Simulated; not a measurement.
**Molecular dynamics of Ag₉Te₂P₂O₈, charge -1**

Input:

```yaml
accuracy: low
crystal:
  lattice:
    - [7.144885, 0.0, 0.0]
    - [0.0, 7.144885, 0.0]
    - [0.0, 0.0, 7.399665]
  atoms:
    - { symbol: Ag, position: [0.82763347, 0.65661484, 0.26031525] }
    - { symbol: Ag, position: [0.21921385, 0.75201664, 0.17809785] }
    - { symbol: Ag, position: [0.72208477, 0.22787875, 0.14446474] }
    - { symbol: Ag, position: [0.20623837, 0.29595781, 0.24875842] }
    - { symbol: Ag, position: [0.74149788, 0.7445983, 0.83529539] }
    - { symbol: Ag, position: [0.31253755, 0.74505257, 0.80776005] }
    - { symbol: Ag, position: [0.72544651, 0.33978393, 0.77723574] }
    - { symbol: Ag, position: [0.23781756, 0.25637765, 0.76503277] }
    - { symbol: Ag, position: [0.5319737, 0.00517736, 0.57961553] }
    - { symbol: Te, position: [0.01996326, 0.47021831, -0.00024567] }
    - { symbol: Te, position: [0.46945679, 0.0168045, 0.96691297] }
    - { symbol: P, position: [0.49724821, 0.50053816, 0.43654277] }
    - { symbol: P, position: [-0.00652992, 0.00508235, 0.52535113] }
    - { symbol: O, position: [0.47595052, 0.28772372, 0.40773629] }
    - { symbol: O, position: [0.48695791, 0.6168724, 0.25580899] }
    - { symbol: O, position: [0.8200742, -0.06104076, 0.42799789] }
    - { symbol: O, position: [0.18078551, -0.05289504, 0.43825757] }
    - { symbol: O, position: [-0.03559182, 0.20880884, 0.5905095] }
    - { symbol: O, position: [0.00469143, 0.89460589, 0.71093064] }
    - { symbol: O, position: [0.68323848, 0.52492376, 0.55067121] }
    - { symbol: O, position: [0.32143978, 0.5154625, 0.56439529] }
total_charge: -1
basis:
  ecutwfc: 420.0
kpoints:
  mp_grid: { grid: [2, 2, 2] }
hamiltonian:
  xc: pbe
scf:
  occupations: { method: fermi_dirac, width: 0.05 }
  lower_state_search: "off"
md:
  timestep: 1.5
  n_steps: 400
  ensemble: nvt_langevin
  temperature: 1440.0
  initial_velocities: maxwell_boltzmann
  seed: 890004
  friction: 0.01
```

Launched with:

```bash
$ dft run input.yaml --threads 4 --pin off --max-ram 10240MiB --backend cpu --events-out ev --progress --plain --runs-dir out
```

It goes on from the last frame of an earlier run, with new velocities.

Output, in part (step lines):

```
md step     0: t =     0.00 fs  T =  1371.4 K  F+E_penalty+E_count = -88312.37782537 eV  E_kin = 3.722688 eV  (12 SCF iters)
md step     1: t =     1.50 fs  T =  1359.6 K  F+E_penalty+E_count = -88312.43294792 eV  E_kin = 3.690625 eV  (10 SCF iters)
md step     2: t =     3.00 fs  T =  1309.6 K  F+E_penalty+E_count = -88312.38477480 eV  E_kin = 3.554768 eV  (10 SCF iters)
md step     3: t =     4.50 fs  T =  1244.3 K  F+E_penalty+E_count = -88312.25417467 eV  E_kin = 3.377468 eV  (10 SCF iters)
md step     4: t =     6.00 fs  T =  1292.1 K  F+E_penalty+E_count = -88312.09645985 eV  E_kin = 3.507242 eV  (10 SCF iters)
md step     5: t =     7.50 fs  T =  1240.8 K  F+E_penalty+E_count = -88311.94440289 eV  E_kin = 3.368105 eV  (7 SCF iters)
md step     6: t =     9.00 fs  T =  1161.1 K  F+E_penalty+E_count = -88311.84504483 eV  E_kin = 3.151702 eV  (7 SCF iters)
md step     7: t =    10.50 fs  T =  1145.5 K  F+E_penalty+E_count = -88311.82062391 eV  E_kin = 3.109490 eV  (7 SCF iters)
[... lines left out ...]
md step   400: t =   600.00 fs  T =  1020.6 K  F+E_penalty+E_count = -88310.88292227 eV  E_kin = 2.770366 eV  (8 SCF iters)
```

The steps, from the saved trajectory:

| time (fs) | T (K) | potential energy less start (eV) |
| --- | --- | --- |
| 0 | 1371 | 0.000 |
| 19.5 | 1069 | 0.608 |
| 39 | 1261 | 0.349 |
| 58.5 | 1004 | 0.682 |
| 78 | 1379 | -0.200 |
| 97.5 | 1062 | 0.597 |
| 117 | 1511 | -0.189 |
| 136.5 | 1101 | 0.755 |
| 156 | 1385 | -0.415 |
| 175.5 | 1150 | 0.249 |
| 195 | 1068 | 0.512 |
| 214.5 | 1326 | 0.334 |
| 234 | 1230 | 1.204 |
| 253.5 | 1416 | 0.606 |
| 273 | 1251 | 1.714 |
| 292.5 | 1031 | 1.446 |
| 312 | 1176 | 1.922 |
| 331.5 | 1349 | 1.703 |
| 351 | 1447 | 0.772 |
| 370.5 | 1906 | 0.596 |
| 390 | 1662 | 1.396 |
| 409.5 | 1592 | 1.947 |
| 429 | 1666 | 1.189 |
| 448.5 | 1621 | 1.169 |
| 468 | 1816 | 1.296 |
| 487.5 | 1751 | 1.410 |
| 507 | 1320 | 2.350 |
| 526.5 | 1756 | 1.341 |
| 546 | 1051 | 1.774 |
| 565.5 | 1125 | 1.968 |
| 585 | 960 | 1.912 |

All steps were run. A run of 0.6 ps of so small a system gives no equilibrium averages. Limits of this set-up: no spin, though dangling bonds at a vacancy may carry it, a small cell, in which the defect meets its images, low accuracy level, charged cell in a uniform background, uncorrected.

Mean squared displacements from the first frame to the last, about the centre of mass: Ag 0.65 Å², Te 0.12 Å², P 0.14 Å², O 0.49 Å².

Last frame:

```xyz
21
Lattice="7.1449 0.0000 0.0000 0.0000 7.1449 0.0000 0.0000 0.0000 7.3997" Properties=species:S:1:pos:R:3
Ag 5.248 5.583 1.847
Ag 1.135 5.479 1.901
Ag 5.565 1.783 1.815
Ag 2.594 1.807 1.332
Ag 4.926 5.256 5.957
Ag 1.755 5.499 6.076
Ag 4.378 2.609 6.237
Ag 1.283 1.819 6.427
Ag 3.430 -0.120 3.936
Te -0.088 3.641 0.393
Te 3.530 0.052 7.170
P 3.658 3.678 3.651
P -0.089 0.348 4.444
O 4.220 2.134 3.919
O 3.145 3.829 2.166
O 5.940 -0.320 3.831
O 1.256 -0.081 3.619
O -0.048 1.867 4.554
O 0.190 7.004 6.037
O 4.809 4.596 3.885
O 2.442 3.915 4.603
```

Run time: 30 min on 4 threads of Intel(R) Xeon(R) Platinum 8488C (Sapphire Rapids), with other jobs on the host, peak memory 1.8 GiB.
